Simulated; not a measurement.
# The arsenic atom (quartet): density functionals in aug-cc-pVTZ

What do functionals of several rungs give for the arsenic atom (quartet)?

Program: an electronic-structure code, Gaussian basis. Level of theory: aug-cc-pVTZ, all electrons in the functionals, frozen cores in the correlation of double hybrids and RPA. These are calculated values, not measurements.

Plan: SPW92, PBE, BLYP, revPBE, r2SCAN, B97M-V, PBE0, B3LYP, r2SCANh, r2SCAN0, BHLYP, CAM-B3LYP, wB97X-V, wB97M-V, HSE06, B2PLYP, PBE-QIDH, RPA-PBE.

## 1. The atom

A free atom, in its lowest state of this spin that the program finds. No spin-orbit coupling is included. The filled d shell of As may be among the frozen orbitals whatever the setting's name suggests; the logs give the count.

1 atom, charge 0, spin multiplicity 4.

No dispersion term is added; B97M-V, wB97X-V, wB97M-V hold VV10 nonlocal correlation. B3LYP takes the VWN-RPA correlation. HSE06 is the plane-wave form.

## 2. SPW92 (unrestricted)

in.yaml reads:

```yaml
crystal:
  periodic: [false, false, false]
  atoms:
    - {symbol: As, position_ang: [0.000000, 0.000000, 0.000000]}
basis:
  gaussian: {orbitals: aug-cc-pVTZ}
magnetization: {spin_polarized: true, initial_magnetization: 3}
hamiltonian: {xc: {name: SPW92}}
```

The run is started by

```bash
$ dft run in.yaml --threads 1 --pin off --events-out ev --progress --plain --max-ram 2393MiB
```

Standard output:

```text
Functional definition: SPW92
  name "SPW92"
  cite "Dirac, Proc. Camb. Phil. Soc. 26, 376 (1930) doi:10.1017/S0305004100016108"
  cite "Slater, Phys. Rev. 81, 385 (1951) doi:10.1103/PhysRev.81.385"
  cite "Perdew & Wang, Phys. Rev. B 45, 13244 (1992) doi:10.1103/PhysRevB.45.13244"
  exchange = slater_x
  correlation = pw_c
417 factors; their error is unknown
mean field evaluation 1: about -60750.4403 eV, gradient 7.0e0 eV
mean field evaluation 2: about -60750.5627 eV, gradient 3.6e0 eV
mean field evaluation 4: about -60750.5935 eV, gradient 4.4e-2 eV
mean field evaluation 8: about -60750.5839 eV, gradient 4.5e-5 eV
mean field -60750.58393780 eV, -2232.5427814893 hartree, gradient 1.6e-6 eV, S^2 3.750451; 0 other end points of the search recorded, 0 dependent functions left out
reference -60750.58396899 eV, -2232.5427826357 hartree; 18, 15 occupied and 41, 44 virtual orbitals, 417 factors
Total energy: -60750.58396899 eV, -2232.5427826357 hartree
```

Run time: 0.36 s. Hardware: 1 thread of Intel Xeon Platinum 8488C, shared host.

From the report: ⟨S²⟩ of the determinant 3.750 (pure quartet: 3.75).

## 3. PBE (unrestricted)

in.yaml: that of step 2 with these lines changed.

```diff
@@ -7,2 +7,3 @@
 magnetization: {spin_polarized: true, initial_magnetization: 3}
-hamiltonian: {xc: {name: SPW92}}
+hamiltonian: {xc: {name: PBE}}
+output: {orbitals: {seedname: orbitals}}
```

The command is unchanged.

Standard output:

```text
Functional definition: PBE
  name "PBE"
  cite "Perdew, Burke & Ernzerhof, Phys. Rev. Lett. 77, 3865 (1996) doi:10.1103/PhysRevLett.77.3865"
  parent pbe
  parameter kappa = 0.804
  parameter beta = 0.06672455060314922
  exchange = pbe_x(kappa = kappa, mu = beta*pi^2/3)
  correlation = pbe_c(beta = beta)
417 factors; their error is unknown
mean field evaluation 1: about -60831.2811 eV, gradient 5.9e0 eV
mean field evaluation 2: about -60831.3820 eV, gradient 2.8e0 eV
mean field evaluation 4: about -60831.4036 eV, gradient 7.2e-2 eV
mean field evaluation 8: about -60831.3940 eV, gradient 2.3e-5 eV
mean field -60831.39403817 eV, -2235.5124979030 hartree, gradient 2.1e-5 eV, S^2 3.750522; 0 other end points of the search recorded, 0 dependent functions left out
reference -60831.39408485 eV, -2235.5124996183 hartree; 18, 15 occupied and 41, 44 virtual orbitals, 417 factors
Total energy: -60831.39408485 eV, -2235.5124996183 hartree
```

Wall time 0.63 s (1 thread of Intel Xeon Platinum 8488C, shared host).

From the report: ⟨S²⟩ of the determinant 3.751 (pure quartet: 3.75).

## 4. BLYP (unrestricted)

in.yaml: that of step 3 with these lines changed.

```diff
@@ -7,3 +7,2 @@
 magnetization: {spin_polarized: true, initial_magnetization: 3}
-hamiltonian: {xc: {name: PBE}}
-output: {orbitals: {seedname: orbitals}}
+hamiltonian: {xc: {name: BLYP}}
```

Same command.

Standard output:

```text
Functional definition: BLYP
  name "BLYP"
  cite "Becke, Phys. Rev. A 38, 3098 (1988) doi:10.1103/PhysRevA.38.3098"
  cite "Lee, Yang & Parr, Phys. Rev. B 37, 785 (1988) doi:10.1103/PhysRevB.37.785"
  parameter beta = 0.0042
  parameter a = 0.04918
  parameter b = 0.132
  parameter c = 0.2533
  parameter d = 0.349
  exchange = b88_x(beta = beta)
  correlation = lyp_c(a = a, b = b, c = c, d = d)
417 factors; their error is unknown
mean field evaluation 1: about -60841.7832 eV, gradient 6.5e0 eV
mean field evaluation 2: about -60841.9007 eV, gradient 3.1e0 eV
mean field evaluation 4: about -60841.9309 eV, gradient 6.3e-2 eV
mean field evaluation 8: about -60841.9213 eV, gradient 1.3e-4 eV
mean field -60841.92133028 eV, -2235.8993687522 hartree, gradient 1.8e-5 eV, S^2 3.750433; 0 other end points of the search recorded, 0 dependent functions left out
reference -60841.92155995 eV, -2235.8993771925 hartree; 18, 15 occupied and 41, 44 virtual orbitals, 417 factors
Total energy: -60841.92155995 eV, -2235.8993771925 hartree
```

Wall time 0.69 s (1 thread of Intel Xeon Platinum 8488C, shared host).

From the report: ⟨S²⟩ of the determinant 3.750 (pure quartet: 3.75).

## 5. revPBE (unrestricted)

in.yaml: that of step 4 with these lines changed.

```diff
@@ -7,2 +7,2 @@
 magnetization: {spin_polarized: true, initial_magnetization: 3}
-hamiltonian: {xc: {name: BLYP}}
+hamiltonian: {xc: {name: revPBE}}
```

Launched as before.

Standard output:

```text
Functional definition: revPBE
  name "revPBE"
  cite "Zhang & Yang, Phys. Rev. Lett. 80, 890 (1998) doi:10.1103/PhysRevLett.80.890"
  cite "Perdew, Burke & Ernzerhof, Phys. Rev. Lett. 77, 3865 (1996) doi:10.1103/PhysRevLett.77.3865"
  parameter kappa = 1.245
  parameter beta = 0.06672455060314922
  exchange = pbe_x(kappa = kappa, mu = beta*pi^2/3)
  correlation = pbe_c(beta = beta)
417 factors; their error is unknown
mean field evaluation 1: about -60835.7384 eV, gradient 5.6e0 eV
mean field evaluation 2: about -60835.8327 eV, gradient 2.5e0 eV
mean field evaluation 4: about -60835.8514 eV, gradient 8.9e-2 eV
mean field evaluation 8: about -60835.8418 eV, gradient 2.3e-5 eV
mean field -60835.84183598 eV, -2235.6759514578 hartree, gradient 2.2e-5 eV, S^2 3.750636; 0 other end points of the search recorded, 0 dependent functions left out
reference -60835.84189589 eV, -2235.6759536591 hartree; 18, 15 occupied and 41, 44 virtual orbitals, 417 factors
Total energy: -60835.84189589 eV, -2235.6759536591 hartree
```

Wall time 0.6 s (1 thread of Intel Xeon Platinum 8488C, shared host).

From the report: ⟨S²⟩ of the determinant 3.751 (pure quartet: 3.75).

## 6. r2SCAN (unrestricted)

in.yaml: that of step 5 with these lines changed.

```diff
@@ -7,2 +7,2 @@
 magnetization: {spin_polarized: true, initial_magnetization: 3}
-hamiltonian: {xc: {name: revPBE}}
+hamiltonian: {xc: {name: r2SCAN}}
```

The command is unchanged.

Standard output:

```text
Functional definition: r2SCAN
  name "r2SCAN"
  cite "Furness, Kaplan, Ning, Perdew & Sun, J. Phys. Chem. Lett. 11, 8208 (2020) doi:10.1021/acs.jpclett.0c02405"
  cite "Furness, Kaplan, Ning, Perdew & Sun, J. Phys. Chem. Lett. 11, 9248 (2020) doi:10.1021/acs.jpclett.0c03077"
  parent r2scan
  parameter k0 = 0.174
  parameter k1 = 0.065
  parameter a1 = 4.9479
  exchange = r2scan_x(k0 = k0, k1 = k1, a1 = a1)
  correlation = r2scan_c
417 factors; their error is unknown
mean field evaluation 1: about -60840.2795 eV, gradient 4.0e0 eV
mean field evaluation 2: about -60840.3550 eV, gradient 1.0e0 eV
mean field evaluation 4: about -60840.3608 eV, gradient 8.5e-2 eV
mean field evaluation 8: about -60840.3508 eV, gradient 4.6e-4 eV
mean field -60840.35077591 eV, -2235.8416519437 hartree, gradient 3.0e-6 eV, S^2 3.750702; 0 other end points of the search recorded, 0 dependent functions left out
reference -60840.35078833 eV, -2235.8416524002 hartree; 18, 15 occupied and 41, 44 virtual orbitals, 417 factors
Total energy: -60840.35078833 eV, -2235.8416524002 hartree
```

Run time: 1.2 s. Hardware: 1 thread of Intel Xeon Platinum 8488C, shared host.

From the report: ⟨S²⟩ of the determinant 3.751 (pure quartet: 3.75).

## 7. B97M-V (unrestricted)

in.yaml: that of step 6 with these lines changed.

```diff
@@ -7,2 +7,2 @@
 magnetization: {spin_polarized: true, initial_magnetization: 3}
-hamiltonian: {xc: {name: r2SCAN}}
+hamiltonian: {xc: {name: B97M-V}}
```

Launched as before.

Standard output, cut to the lines that bear on the results:

```text
Functional definition: B97M-V
  name "B97M-V"
  cite "Mardirossian & Head-Gordon, J. Chem. Phys. 142, 074111 (2015) doi:10.1063/1.4907719"
  cite "Becke, J. Chem. Phys. 107, 8554 (1997) doi:10.1063/1.475007"
  cite "Vydrov & Van Voorhis, J. Chem. Phys. 133, 244103 (2010) doi:10.1063/1.3521275"
  # Of w^i u^j: cxij and so on, Table III.
[...]
  gx(w, u) = cx00 + cx01*u + cx02*u^2 + (cx10 + cx11*u)*w
  gss(w, u) = css00 + css02*u^2 + css10*w + (css32*w^3 + css42*w^4)*u^2
  gos(w, u) = cos00 + cos01*u + cos03*u^3 + cos10*w + cos32*w^3*u^2
[...]
      + integral(e_c_pw_mod_opposite_spin*gos(b97_w_opposite, b97_u_opposite)) + vv10(b, c)
417 factors; their error is unknown
[...]
mean field -60829.22853518 eV, -2235.4329171361 hartree, gradient 2.5e-6 eV, S^2 3.751713; 0 other end points of the search recorded, 0 dependent functions left out
reference -60829.22860829 eV, -2235.4329198225 hartree; 18, 15 occupied and 41, 44 virtual orbitals, 417 factors
Total energy: -60829.22860829 eV, -2235.4329198225 hartree
```

It took 2.1 s on 1 thread of Intel Xeon Platinum 8488C, shared host.

From the report: ⟨S²⟩ of the determinant 3.752 (pure quartet: 3.75).

## 8. PBE0 (unrestricted)

in.yaml: that of step 7 with these lines changed.

```diff
@@ -7,2 +7,3 @@
 magnetization: {spin_polarized: true, initial_magnetization: 3}
-hamiltonian: {xc: {name: B97M-V}}
+hamiltonian: {xc: {name: PBE0}}
+output: {orbitals: {seedname: orbitals}}
```

The command is unchanged.

Standard output:

```text
Functional definition: PBE0
  name "PBE0"
  cite "Adamo & Barone, J. Chem. Phys. 110, 6158 (1999) doi:10.1063/1.478522"
  cite "Perdew, Burke & Ernzerhof, Phys. Rev. Lett. 77, 3865 (1996) doi:10.1103/PhysRevLett.77.3865"
  parent pbe
  parameter a = 0.25
  parameter kappa = 0.804
  parameter beta = 0.06672455060314922
  exchange = (1 - a)*pbe_x(kappa = kappa, mu = beta*pi^2/3) + a*exact_x
  correlation = pbe_c(beta = beta)
371 factors; integrals over basis functions are off by at most 1.4e-4 eV
mean field evaluation 1: about -60833.2213 eV, gradient 3.2e0 eV
mean field evaluation 2: about -60833.2674 eV, gradient 6.7e-1 eV
mean field evaluation 4: about -60833.2704 eV, gradient 6.7e-2 eV
mean field evaluation 8: about -60833.2705 eV, gradient 9.1e-5 eV
mean field -60833.27045643 eV, -2235.5814550020 hartree, gradient 1.2e-5 eV, S^2 3.750563; 0 other end points of the search recorded, 0 dependent functions left out
reference -60833.27048813 eV, -2235.5814561671 hartree; 18, 15 occupied and 41, 44 virtual orbitals, 371 factors
Total energy: -60833.27048813 eV, -2235.5814561671 hartree
```

Run time: 0.81 s. Hardware: 1 thread of Intel Xeon Platinum 8488C, shared host.

From the report: ⟨S²⟩ of the determinant 3.751 (pure quartet: 3.75).

## 9. B3LYP (unrestricted)

in.yaml: that of step 8 with these lines changed.

```diff
@@ -7,3 +7,2 @@
 magnetization: {spin_polarized: true, initial_magnetization: 3}
-hamiltonian: {xc: {name: PBE0}}
-output: {orbitals: {seedname: orbitals}}
+hamiltonian: {xc: {name: B3LYP}}
```

Same command.

Standard output, cut to the lines that bear on the results:

```text
Functional definition: B3LYP
  name "B3LYP"
  cite "Stephens, Devlin, Chabalowski & Frisch, J. Phys. Chem. 98, 11623 (1994) doi:10.1021/j100096a001"
  cite "Becke, Phys. Rev. A 38, 3098 (1988) doi:10.1103/PhysRevA.38.3098"
  cite "Lee, Yang & Parr, Phys. Rev. B 37, 785 (1988) doi:10.1103/PhysRevB.37.785"
  cite "Vosko, Wilk & Nusair, Can. J. Phys. 58, 1200 (1980) doi:10.1139/p80-159"
[...]
371 factors; integrals over basis functions are off by at most 1.4e-4 eV
[...]
mean field -60841.70707862 eV, -2235.8914951492 hartree, gradient 6.6e-5 eV, S^2 3.750453; 0 other end points of the search recorded, 0 dependent functions left out
reference -60841.70724995 eV, -2235.8915014452 hartree; 18, 15 occupied and 41, 44 virtual orbitals, 371 factors
Total energy: -60841.70724995 eV, -2235.8915014452 hartree
```

Run time: 0.99 s. Hardware: 1 thread of Intel Xeon Platinum 8488C, shared host.

From the report: ⟨S²⟩ of the determinant 3.750 (pure quartet: 3.75).

## 10. r2SCANh (unrestricted)

in.yaml: that of step 9 with these lines changed.

```diff
@@ -7,2 +7,2 @@
 magnetization: {spin_polarized: true, initial_magnetization: 3}
-hamiltonian: {xc: {name: B3LYP}}
+hamiltonian: {xc: {name: r2SCANh}}
```

The command is unchanged.

Standard output, cut to the lines that bear on the results:

```text
Functional definition: r2SCANh
  name "r2SCANh"
  cite "Bursch, Neugebauer, Ehlert & Grimme, J. Chem. Phys. 156, 134105 (2022) doi:10.1063/5.0086040"
  cite "Furness, Kaplan, Ning, Perdew & Sun, J. Phys. Chem. Lett. 11, 8208 (2020) doi:10.1021/acs.jpclett.0c02405"
  cite "Furness, Kaplan, Ning, Perdew & Sun, J. Phys. Chem. Lett. 11, 9248 (2020) doi:10.1021/acs.jpclett.0c03077"
  parent r2scan
[...]
430 factors; their error is unknown
[...]
mean field -60840.25619611 eV, -2235.8381762002 hartree, gradient 1.7e-5 eV, S^2 3.750687; 0 other end points of the search recorded, 0 dependent functions left out
reference -60840.25620719 eV, -2235.8381766073 hartree; 18, 15 occupied and 41, 44 virtual orbitals, 430 factors
Total energy: -60840.25620719 eV, -2235.8381766073 hartree
```

Wall time 1.2 s (1 thread of Intel Xeon Platinum 8488C, shared host).

From the report: ⟨S²⟩ of the determinant 3.751 (pure quartet: 3.75).

(Part 1 of 2 ends here.)
